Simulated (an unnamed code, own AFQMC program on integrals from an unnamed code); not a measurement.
# SBr+ (triplet): AFQMC on the coupled-cluster ladder at distance S1–Br2 = 5.574 Å, cc-pVDZ

How near does AFQMC come to the top of the ladder for SBr+ (triplet)?

Program: unnamed code, Gaussian basis, and an in-house AFQMC program on its integrals; all values are calculated. Level of theory: cc-pVDZ, frozen cores. These are calculated values, not measurements.

The runs, in order: PBE (unrestricted); r2SCAN (unrestricted); PBE0 (unrestricted); B3LYP (unrestricted); wB97M-V (unrestricted); B2PLYP (unrestricted); CCSD(T) on UHF; CCSDT(Q) on UHF; Phaseless AFQMC, CISD trial on UHF; Phaseless AFQMC, single-determinant trial on UHF; Phaseless AFQMC, first-order trial on UHF; CCSD(T) on ROHF.

4 further runs of the same task are left out: 1 for a known fault of the program, 3 that didn't finish. Runs told in other sessions of the task aren't counted.

### Step 1. The geometry

The geometry derives from a PBE0/def2-TZVP stationary point (not a proven minimum). One bond is set to the value named and the two fragments are kept rigid. No spin-orbit coupling is included. The filled d shell of Br may be among the frozen orbitals whatever the setting's name suggests.

2 atoms, charge 1, spin multiplicity 3.

Atoms are counted from 1 here; the program's logs count them from 0.

No contacts short enough for the rule that draws bonds.

Coordinates:

```xyz
2
BrS
S     0.00000    0.00000    0.00000
Br    0.00000    0.00000    5.57400
```

### Step 2. PBE (unrestricted)

Input file in.yaml:

```yaml
crystal:
  periodic: [false, false, false]
  atoms:
    - {symbol: S, position_ang: [0.000000, 0.000000, 0.000000]}
    - {symbol: Br, position_ang: [0.000000, 0.000000, 5.574000]}
basis:
  gaussian: {orbitals: cc-pVDZ}
total_charge: 1
magnetization: {spin_polarized: true, initial_magnetization: 2}
hamiltonian: {xc: {name: PBE}}
output: {orbitals: {seedname: orbitals}}
```

Command:

```console
> dft run in.yaml --threads 1 --pin off --events-out ev --progress --plain --max-ram 1382MiB
```

Output:

```text
Functional definition: PBE
  name "PBE"
  cite "Perdew, Burke & Ernzerhof, Phys. Rev. Lett. 77, 3865 (1996) doi:10.1103/PhysRevLett.77.3865"
  parent pbe
  parameter kappa = 0.804
  parameter beta = 0.06672455060314922
  exchange = pbe_x(kappa = kappa, mu = beta*pi^2/3)
  correlation = pbe_c(beta = beta)
507 factors; integrals over basis functions are off by at most 1.2e-4 eV
mean field evaluation 1: about -80831.2305 eV, gradient 2.8e1 eV
mean field evaluation 2: about -80583.0349 eV, gradient 9.6e1 eV
mean field evaluation 4: about -80787.2284 eV, gradient 5.0e1 eV
mean field evaluation 8: about -80850.7019 eV, gradient 3.8e0 eV
mean field evaluation 16: about -80852.4900 eV, gradient 1.7e-2 eV
mean field evaluation 32: about -80852.3050 eV, gradient 3.5e0 eV
mean field evaluation 64: about -80840.1108 eV, gradient 1.8e1 eV
mean field evaluation 96: about -80851.7612 eV, gradient 6.6e0 eV
mean field evaluation 128: about -80852.4323 eV, gradient 1.3e0 eV
mean field evaluation 160: about -80852.4061 eV, gradient 2.3e0 eV
mean field evaluation 192: about -80851.9630 eV, gradient 1.2e0 eV
mean field evaluation 224: about -80848.4924 eV, gradient 1.2e1 eV
mean field evaluation 256: about -80852.4783 eV, gradient 7.0e-1 eV
mean field evaluation 288: about -80850.9813 eV, gradient 4.5e0 eV
mean field evaluation 320: about -80852.4481 eV, gradient 7.8e-2 eV
mean field -80852.49195285 eV, -2971.2742754797 hartree, gradient 1.6e-6 eV, S^2 3.002420; 19 other end points of the search recorded, 0 dependent functions left out
reference -80852.49198696 eV, -2971.2742767335 hartree; 26, 24 occupied and 19, 21 virtual orbitals, 507 factors
Total energy: -80852.49198696 eV, -2971.2742767335 hartree
```

It took 8.5 s on 1 thread of Intel Xeon 6975P-C (Granite Rapids), shared host.

From the report: ⟨S²⟩ of the determinant 3.002 (pure triplet: 2.00). The determinant of PBE (⟨S²⟩ 3.00) is far from a pure spin state, so its energy mixes those of several spin states; that is harmless only where they are near-degenerate.

### Step 3. r2SCAN (unrestricted)

Changes to in.yaml since step 2:

```diff
@@ -9,3 +9,2 @@
 magnetization: {spin_polarized: true, initial_magnetization: 2}
-hamiltonian: {xc: {name: PBE}}
-output: {orbitals: {seedname: orbitals}}
+hamiltonian: {xc: {name: r2SCAN}}
```

Launched as before.

Output, cut to the lines that bear on the results:

```text
Functional definition: r2SCAN
  name "r2SCAN"
  cite "Furness, Kaplan, Ning, Perdew & Sun, J. Phys. Chem. Lett. 11, 8208 (2020) doi:10.1021/acs.jpclett.0c02405"
  cite "Furness, Kaplan, Ning, Perdew & Sun, J. Phys. Chem. Lett. 11, 9248 (2020) doi:10.1021/acs.jpclett.0c03077"
  parent r2scan
[...]
507 factors; integrals over basis functions are off by at most 1.2e-4 eV
[...]
mean field -80866.40533378 eV, -2971.7855827981 hartree, gradient 2.8e-6 eV, S^2 3.004440; 27 other end points of the search recorded, 0 dependent functions left out
reference -80866.40534229 eV, -2971.7855831110 hartree; 26, 24 occupied and 19, 21 virtual orbitals, 507 factors
Total energy: -80866.40534229 eV, -2971.7855831110 hartree
```

Run time: 54 s. Hardware: 1 thread of Intel Xeon 6975P-C (Granite Rapids), shared host.

From the report: ⟨S²⟩ of the determinant 3.004 (pure triplet: 2.00). The determinant of r2SCAN (⟨S²⟩ 3.00) is far from a pure spin state, so its energy mixes those of several spin states; that is harmless only where they are near-degenerate.

### Step 4. PBE0 (unrestricted)

Changes to in.yaml since step 3:

```diff
@@ -9,2 +9,3 @@
 magnetization: {spin_polarized: true, initial_magnetization: 2}
-hamiltonian: {xc: {name: r2SCAN}}
+hamiltonian: {xc: {name: PBE0}}
+output: {orbitals: {seedname: orbitals}}
```

Launched as before.

Output, cut to the lines that bear on the results:

```text
Functional definition: PBE0
  name "PBE0"
  cite "Adamo & Barone, J. Chem. Phys. 110, 6158 (1999) doi:10.1063/1.478522"
  cite "Perdew, Burke & Ernzerhof, Phys. Rev. Lett. 77, 3865 (1996) doi:10.1103/PhysRevLett.77.3865"
  parent pbe
[...]
507 factors; integrals over basis functions are off by at most 1.2e-4 eV
[...]
mean field -80855.53591682 eV, -2971.3861390925 hartree, gradient 1.2e-6 eV, S^2 3.003823; 13 other end points of the search recorded, 0 dependent functions left out
reference -80855.53594190 eV, -2971.3861400140 hartree; 26, 24 occupied and 19, 21 virtual orbitals, 507 factors
Total energy: -80855.53594190 eV, -2971.3861400140 hartree
```

It took 11 s on 1 thread of Intel Xeon 6975P-C (Granite Rapids), shared host.

From the report: ⟨S²⟩ of the determinant 3.004 (pure triplet: 2.00). The determinant of PBE0 (⟨S²⟩ 3.00) is far from a pure spin state, so its energy mixes those of several spin states; that is harmless only where they are near-degenerate.

### Step 5. B3LYP (unrestricted)

Changes to in.yaml since step 4:

```diff
@@ -9,3 +9,2 @@
 magnetization: {spin_polarized: true, initial_magnetization: 2}
-hamiltonian: {xc: {name: PBE0}}
-output: {orbitals: {seedname: orbitals}}
+hamiltonian: {xc: {name: B3LYP}}
```

Same command.

Output, cut to the lines that bear on the results:

```text
Functional definition: B3LYP
  name "B3LYP"
  cite "Stephens, Devlin, Chabalowski & Frisch, J. Phys. Chem. 98, 11623 (1994) doi:10.1021/j100096a001"
  cite "Becke, Phys. Rev. A 38, 3098 (1988) doi:10.1103/PhysRevA.38.3098"
  cite "Lee, Yang & Parr, Phys. Rev. B 37, 785 (1988) doi:10.1103/PhysRevB.37.785"
  cite "Vosko, Wilk & Nusair, Can. J. Phys. 58, 1200 (1980) doi:10.1139/p80-159"
[...]
507 factors; integrals over basis functions are off by at most 1.2e-4 eV
[...]
mean field -80868.80263527 eV, -2971.8736820031 hartree, gradient 1.2e-6 eV, S^2 3.003360; 22 other end points of the search recorded, 0 dependent functions left out
reference -80868.80288298 eV, -2971.8736911063 hartree; 26, 24 occupied and 19, 21 virtual orbitals, 507 factors
Total energy: -80868.80288298 eV, -2971.8736911063 hartree
```

Wall time 23 s (1 thread of Intel Xeon 6975P-C (Granite Rapids), shared host).

From the report: ⟨S²⟩ of the determinant 3.003 (pure triplet: 2.00). The determinant of B3LYP (⟨S²⟩ 3.00) is far from a pure spin state, so its energy mixes those of several spin states; that is harmless only where they are near-degenerate.

### Step 6. wB97M-V (unrestricted)

Changes to in.yaml since step 5:

```diff
@@ -9,2 +9,3 @@
 magnetization: {spin_polarized: true, initial_magnetization: 2}
-hamiltonian: {xc: {name: B3LYP}}
+hamiltonian: {xc: {name: wB97M-V}}
+output: {orbitals: {seedname: orbitals}}
```

Same command.

Output, cut to the lines that bear on the results:

```text
Functional definition: wB97M-V
  name "wB97M-V"
  cite "Mardirossian & Head-Gordon, J. Chem. Phys. 144, 214110 (2016) doi:10.1063/1.4952647"
  cite "Becke, J. Chem. Phys. 107, 8554 (1997) doi:10.1063/1.475007"
  cite "Vydrov & Van Voorhis, J. Chem. Phys. 133, 244103 (2010) doi:10.1063/1.3521275"
  # Of w^i u^j: cxij and so on, Table III.
[...]
  gx(w, u) = 1 - cx + cx01*u + cx10*w
  gss(w, u) = css00 + css04*u^4 + css10*w + css20*w^2 + css43*w^4*u^3
  gos(w, u) = cos00 + cos10*w + (cos20 + cos21*u)*w^2 + (cos60 + cos61*u)*w^6
[...]
      + integral(e_c_pw_mod_opposite_spin*gos(b97_w_opposite, b97_u_opposite)) + vv10(b, c)
507 factors; integrals over basis functions are off by at most 1.2e-4 eV
103 factors; integrals over basis functions are off by at most 7.4e-6 eV
[...]
mean field -80862.63266940 eV, -2971.6469399393 hartree, gradient 7.3e-6 eV, S^2 3.001970; 5 other end points of the search recorded, 0 dependent functions left out
reference -80862.63270063 eV, -2971.6469410870 hartree; 26, 24 occupied and 19, 21 virtual orbitals, 507 factors
Total energy: -80862.63270063 eV, -2971.6469410870 hartree
```

It took 28 s on 1 thread of Intel Xeon 6975P-C (Granite Rapids), shared host; peak memory 0.25 GiB.

From the report: ⟨S²⟩ of the determinant 3.002 (pure triplet: 2.00). The determinant of wB97M-V (⟨S²⟩ 3.00) is far from a pure spin state, so its energy mixes those of several spin states; that is harmless only where they are near-degenerate.

### Step 7. B2PLYP (unrestricted)

Changes to in.yaml since step 6:

```diff
@@ -9,3 +9,3 @@
 magnetization: {spin_polarized: true, initial_magnetization: 2}
-hamiltonian: {xc: {name: wB97M-V}}
-output: {orbitals: {seedname: orbitals}}
+hamiltonian: {xc: {name: B2PLYP}}
+correlation: {electrons: outside_noble_gas}
```

The command is unchanged.

Output, cut to the lines that bear on the results:

```text
Functional definition: B2PLYP
  name "B2PLYP"
  cite "Grimme, J. Chem. Phys. 124, 034108 (2006) doi:10.1063/1.2148954"
  cite "Becke, Phys. Rev. A 38, 3098 (1988) doi:10.1103/PhysRevA.38.3098"
  cite "Lee, Yang & Parr, Phys. Rev. B 37, 785 (1988) doi:10.1103/PhysRevB.37.785"
[...]
507 factors; integrals over basis functions are off by at most 1.2e-4 eV
[...]
mean field -80850.57622603 eV, -2971.2038738176 hartree, gradient 2.2e-6 eV, S^2 3.004455; 22 other end points of the search recorded, 0 dependent functions left out
19 core orbitals not correlated: weight in the atoms' cores, before any rotation towards them, 1.000 or more for the frozen orbitals, at most 0.000 for the correlated occupied ones
reference -80850.57637636 eV, -2971.2038793424 hartree; 7, 5 occupied and 19, 21 virtual orbitals, 507 factors
second order -5.48414128 eV of doubles, -0.00000000 eV of singles
Total energy: -80852.05709451 eV, -2971.2582947306 hartree
```

Wall time 21 s (1 thread of Intel Xeon 6975P-C (Granite Rapids), shared host).

From the report: ⟨S²⟩ of the determinant 3.004 (pure triplet: 2.00). The determinant of B2PLYP (⟨S²⟩ 3.00) is far from a pure spin state, so its energy mixes those of several spin states; that is harmless only where they are near-degenerate.

### Step 8. CCSD(T) on UHF

Changes to in.yaml since step 7:

```diff
@@ -9,3 +9,2 @@
 magnetization: {spin_polarized: true, initial_magnetization: 2}
-hamiltonian: {xc: {name: B2PLYP}}
-correlation: {electrons: outside_noble_gas}
+correlation: {method: ccsd_t, electrons: outside_noble_gas, hamiltonian_folder: ham}
```

The command is unchanged.

Output, cut to the lines that bear on the results:

```text
Functional definition: HF
  name "HF"
  cite "Fock, Z. Phys. 61, 126 (1930) doi:10.1007/BF01340294"
  parent pbe
[...]
507 factors; integrals over basis functions are off by at most 1.2e-4 eV
[...]
mean field -80804.98702429 eV, -2969.5285015553 hartree, gradient 3.4e-6 eV, S^2 3.006148; 26 other end points of the search recorded, 0 dependent functions left out
determinant -80804.98702429 eV, -2969.5285015553 hartree, with singles and doubles -80810.24094047 eV, -2969.7215794136 hartree
determinant -80804.91181716 eV, -2969.5257377443 hartree, with singles and doubles -80810.16860778 eV, -2969.7189212363 hartree
determinant -80803.87034660 eV, -2969.4874644069 hartree, with singles and doubles -80809.32556166 eV, -2969.6879398628 hartree
determinant -80803.87030181 eV, -2969.4874627611 hartree, with singles and doubles -80809.32323297 eV, -2969.6878542850 hartree
[...]
determinant -80801.97932008 eV, -2969.4179704642 hartree, with singles and doubles -80807.66274514 eV, -2969.6268324828 hartree
determinant -80801.97687914 eV, -2969.4178807613 hartree, with singles and doubles -80807.71432397 eV, -2969.6287279699 hartree
determinant -80804.98702429 eV, -2969.5285015553 hartree, with singles and doubles -80810.24086275 eV, -2969.7215765575 hartree
determinant -80804.91181716 eV, -2969.5257377443 hartree, with singles and doubles -80810.16855112 eV, -2969.7189191539 hartree
19 core orbitals not correlated: weight in the atoms' cores, before any rotation towards them, 1.000 or more for the frozen orbitals, at most 0.000 for the correlated occupied ones
reference -80804.98702429 eV, -2969.5285015553 hartree; 7, 5 occupied and 19, 21 virtual orbitals, 507 factors
second order -4.36427024 eV of doubles, -0.00000000 eV of singles
cycle   1  -5.25383754 eV  change    9.2e-7 eV  update   8.9e-7
perturbative correction -0.04775088 eV, -0.0017548127 hartree
Total energy: -80810.28861272 eV, -2969.7233313363 hartree
```

Wall time 13 s (1 thread of Intel Xeon 6975P-C (Granite Rapids), shared host).

From the report: ⟨S²⟩ of the determinant 3.006 (pure triplet: 2.00); correlation -5.3016 eV; T1 0.004; largest double amplitude 0.06. The determinant of CCSD(T) (⟨S²⟩ 3.01) is far from a pure spin state, so its energy mixes those of several spin states; high orders of coupled cluster remove much of that, low ones don't.

This run also writes the integrals to the folder ham.

### Step 9. CCSDT(Q) on UHF

Changes to in.yaml since step 8:

```diff
@@ -9,2 +9,2 @@
 magnetization: {spin_polarized: true, initial_magnetization: 2}
-correlation: {method: ccsd_t, electrons: outside_noble_gas, hamiltonian_folder: ham}
+correlation: {method: ccsdt_q, electrons: outside_noble_gas}
```

Same command.

Output, cut to the lines that bear on the results:

```text
Functional definition: HF
  name "HF"
  cite "Fock, Z. Phys. 61, 126 (1930) doi:10.1007/BF01340294"
  parent pbe
[...]
789 factors; integrals over basis functions are off by at most 3.9e-8 eV
[...]
mean field -80804.98706993 eV, -2969.5285032326 hartree, gradient 1.2e-6 eV, S^2 3.006148; 38 other end points of the search recorded, 0 dependent functions left out
determinant -80804.98706993 eV, -2969.5285032326 hartree, with singles and doubles -80810.24097764 eV, -2969.7215807795 hartree
determinant -80804.91186038 eV, -2969.5257393325 hartree, with singles and doubles -80810.16864231 eV, -2969.7189225053 hartree
determinant -80803.87037408 eV, -2969.4874654170 hartree, with singles and doubles -80809.32559847 eV, -2969.6879412154 hartree
determinant -80803.87032929 eV, -2969.4874637710 hartree, with singles and doubles -80809.32326237 eV, -2969.6878553657 hartree
[...]
determinant -80801.90842984 eV, -2969.4153652958 hartree, with singles and doubles -80807.60969922 eV, -2969.6248830813 hartree
determinant -80804.98706993 eV, -2969.5285032326 hartree, with singles and doubles -80810.24090006 eV, -2969.7215779287 hartree
determinant -80804.91186038 eV, -2969.5257393325 hartree, with singles and doubles -80810.16858543 eV, -2969.7189204148 hartree
19 core orbitals not correlated: weight in the atoms' cores, before any rotation towards them, 1.000 or more for the frozen orbitals, at most 0.000 for the correlated occupied ones
reference -80804.98706993 eV, -2969.5285032326 hartree; 7, 5 occupied and 19, 21 virtual orbitals, 789 factors
second order -4.36425997 eV of doubles, -0.00000000 eV of singles
cycle   1  -5.06632280 eV  change   -7.0e-1 eV  update   5.3e-2
[...]
cycle   9  -5.31203704 eV  change   -3.4e-9 eV  update   9.5e-7
perturbative correction -0.00557643 eV, -0.0002049302 hartree
Total energy: -80810.30468341 eV, -2969.7239219234 hartree
```

It took 29 s on 1 thread of Intel Xeon 6975P-C (Granite Rapids), shared host.

From the report: ⟨S²⟩ of the determinant 3.006 (pure triplet: 2.00); correlation -5.3176 eV; T1 0.004; largest double amplitude 0.06. The determinant of CCSDT(Q) (⟨S²⟩ 3.01) is far from a pure spin state, so its energy mixes those of several spin states; high orders of coupled cluster remove much of that, low ones don't.

### Step 10. Phaseless AFQMC, CISD trial on UHF

It reads the integrals that the CCSD(T) run on this determinant wrote.

Command:

```console
> afqmc ham --method phaseless --trial cisd --walkers 60 --populations 1 --least-time 40 --time-step 0.005 --steps-per-block 50 --equilibration-blocks 40 --max-blocks 300 --target-error 0.00084 --factor-cut 1e-05 --start spin_pure --seed 3689 --release-times 0.24,0.51,0.99,1.62,2.4 --release-step 0.03 --release-every 4 --taylor-order 6
```

Output:

```text
orbitals 26  electrons 7 5  factors 139 of 507
reference energy -2969.52850156 Eh
CCSD correlation -0.19307469 Eh in 10 cycles, weight of the determinant in the CISD state 0.9084
energy of the start -2969.721435 Eh
 block  time / (1/Eh)  mean weight  energy / Eh
     1     0.250  0.9981  -2969.718722
     2     0.500  0.9991  -2969.719239
     3     0.750  0.9983  -2969.720853
     4     1.000  1.0003  -2969.720956
     5     1.250  0.9991  -2969.723183
     6     1.500  1.0011  -2969.721468
     7     1.750  0.9991  -2969.721814
     8     2.000  1.0017  -2969.723385
     9     2.250  0.9998  -2969.723988
    10     2.500  0.9993  -2969.722012
    11     2.750  1.0007  -2969.721184
    16     4.000  1.0002  -2969.724326
    21     5.250  0.9993  -2969.727943
    26     6.500  1.0000  -2969.723882
    31     7.750  1.0006  -2969.723580
    36     9.000  0.9992  -2969.724576
    41    10.250  1.0010  -2969.725033
    46    11.500  0.9974  -2969.723244
    51    12.750  0.9993  -2969.722739
    56    14.000  0.9992  -2969.724598
    61    15.250  0.9995  -2969.725392
    66    16.500  0.9982  -2969.722687
    71    17.750  0.9992  -2969.722532
    76    19.000  0.9999  -2969.721720
    81    20.250  1.0014  -2969.717573
    86    21.500  0.9976  -2969.717607
    91    22.750  1.0000  -2969.715861
    96    24.000  1.0012  -2969.715906
   101    25.250  1.0014  -2969.718817
   106    26.500  1.0001  -2969.718569
   111    27.750  1.0015  -2969.716825
   116    29.000  1.0005  -2969.721138
   121    30.250  0.9992  -2969.714171
   126    31.500  1.0002  -2969.711948
   131    32.750  1.0031  -2969.712740
   136    34.000  1.0031  -2969.715943
   141    35.250  1.0013  -2969.715720
   146    36.500  0.9984  -2969.713857
   151    37.750  0.9984  -2969.718124
   156    39.000  0.9990  -2969.716426
   161    40.250  1.0011  -2969.715311
   166    41.500  0.9971  -2969.712305
   171    42.750  0.9984  -2969.717518
   176    44.000  0.9994  -2969.717934
   181    45.250  0.9990  -2969.716100
   186    46.500  0.9993  -2969.718999
   191    47.750  1.0027  -2969.711573
   196    49.000  0.9998  -2969.720832
blocks merged  error / Eh  count
     1  0.000340  160
     2  0.000458  80
     4  0.000624  40
     8  0.000838  20
    16  0.001171  10
released: time / (1/Eh)  energy / Eh  error  mean overlap
  0.24  -2969.718641  0.000888  0.9978
  0.51  -2969.719237  0.000730  0.9911
  0.99  -2969.719972  0.000808  0.9698
  1.62  -2969.721034  0.001446  0.9747
  2.40  -2969.726922  0.006613  0.9488
energy -2969.718561 +/- 0.000838 Eh
```

Energy -80810.1588 ± 0.0228 eV. The run doesn't count as converged. Caveats: constraint bias not in the error; error not settled; halves of the run differ. The error still grows with block length (0.0170 to 0.0319 eV), so the bar may be too small.

(Continued in part 2 of 2.)
